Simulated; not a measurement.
# Na4TmSb: a trial structure relaxed

The task: take a trial cell of Na4TmSb to zero force and stress.

Method: DFT PBE, scalar-relativistic, plane waves, PAW; 4f electrons in the core of a trivalent norm-conserving potential.

## 1. The starting structure

It takes space group P4/mmm (No. 123, tetragonal). The conventional cell has a = 4.458 Å, b = 4.458 Å, c = 6.435 Å, α = 90.00°, β = 90.00°, γ = 90.00°. Around Na (site symmetry 2mm) lie 2 Tm at 2.69 Å and 2 Sb at 2.81 Å and 5 Na at 3.02 to 3.15 Å. Tm (site symmetry 4/mmm) has 8 Na at 2.69 Å in its first shell of neighbours. Around Sb (site symmetry 4/mmm) lie 8 Na at 2.81 Å.

Structure file:

```
Na Tm Sb
1.0
     4.45810    0.00000    0.00000
     0.00000    4.45810    0.00000
     0.00000    0.00000    6.43516
Na Tm Sb
4 1 1
Direct
  0.50000 0.00000 0.26574
  0.50000 0.00000 0.73426
  0.00000 0.50000 0.73426
  0.00000 0.50000 0.26574
  0.00000 0.00000 0.50000
  0.50000 0.50000 0.00000
```

The cell is invented: species swapped into a database cell of CaSnF4 (P4/mmm, No. 123), with Tm on the Ca sites, Sb on the Sn sites and Na on the F sites. The dimensions are guesses.

## 2. Probe: one point on a coarse mesh

input.yaml reads:

```yaml
crystal:
  lattice:
    - [4.45809817, 0.0, 0.0]
    - [0.0, 4.45809817, 0.0]
    - [0.0, 0.0, 6.43515549]
  atoms:
    - { symbol: Na, position: [0.5, 0.0, 0.26573801] }
    - { symbol: Na, position: [0.5, 0.0, 0.73426199] }
    - { symbol: Na, position: [0.0, 0.5, 0.73426199] }
    - { symbol: Na, position: [0.0, 0.5, 0.26573801] }
    - { symbol: Tm, position: [0.0, 0.0, 0.5] }
    - { symbol: Sb, position: [0.5, 0.5, 0.0] }
basis:
  ecutwfc: 690
kpoints:
  mp_grid: { grid: [4, 4, 4] }
hamiltonian:
  xc: pbe
  pseudopotentials:
    kind: paw
    paw: { Tm: "pseudopotentials/pbe/nc/lanthanide_3plus/Tm.nc.paw" }
scf:
  occupations: { method: gaussian, width: 0.1 }
  lower_state_search: "off"
output:
  forces: true
  stress: true
  eigenvalues: true
```

Command:

```sh
$ dft run input.yaml --threads 1 --pin off --max-ram 2560MiB --backend cpu --events-out ev --progress --plain --runs-dir out
```

Log, cut to the lines that bear on the results:

```text
[...]
SCF converged after 10 iterations
Free energy (F): -13670.637887 eV
[...]
E sigma→0 (E₀):  -13670.622272 eV
Entropy (-TS):   -0.031229 eV (-5.205 meV/atom)
Fermi energy:    8.022400 eV
[...]
--- Forces (eV/Å), atoms counted from 1 ---
  atom   1  Na     0.00000000     0.00000000    -1.47273291
  atom   2  Na     0.00000000     0.00000000     1.47273291
  atom   3  Na     0.00000000     0.00000000     1.47273291
  atom   4  Na     0.00000000     0.00000000    -1.47273291
  atom   5  Tm    -0.00000000     0.00000000     0.00000000
  atom   6  Sb    -0.00000000    -0.00000000     0.00000000
[...]
--- Stress (GPa, compression-positive) ---
       22.868721       0.000000       0.000000
        0.000000      22.868721       0.000000
        0.000000       0.000000      21.784583
  P = ⅓ Tr σ = 22.5073 GPa (225.073 kbar)
--- Band table (eV; the first three rows and the last of 18) ---
[...]
```

Run time: 10 s. Hardware: 1 thread of Arm Neoverse V1, shared host; peak memory 0.46 GiB.

The probe gives pressure 22.5 GPa, largest force 1.47 eV/Å, gap on this mesh none (metal). A guess like this is first relaxed loosely on the coarse mesh.

(Part 1 of 3 ends here.)
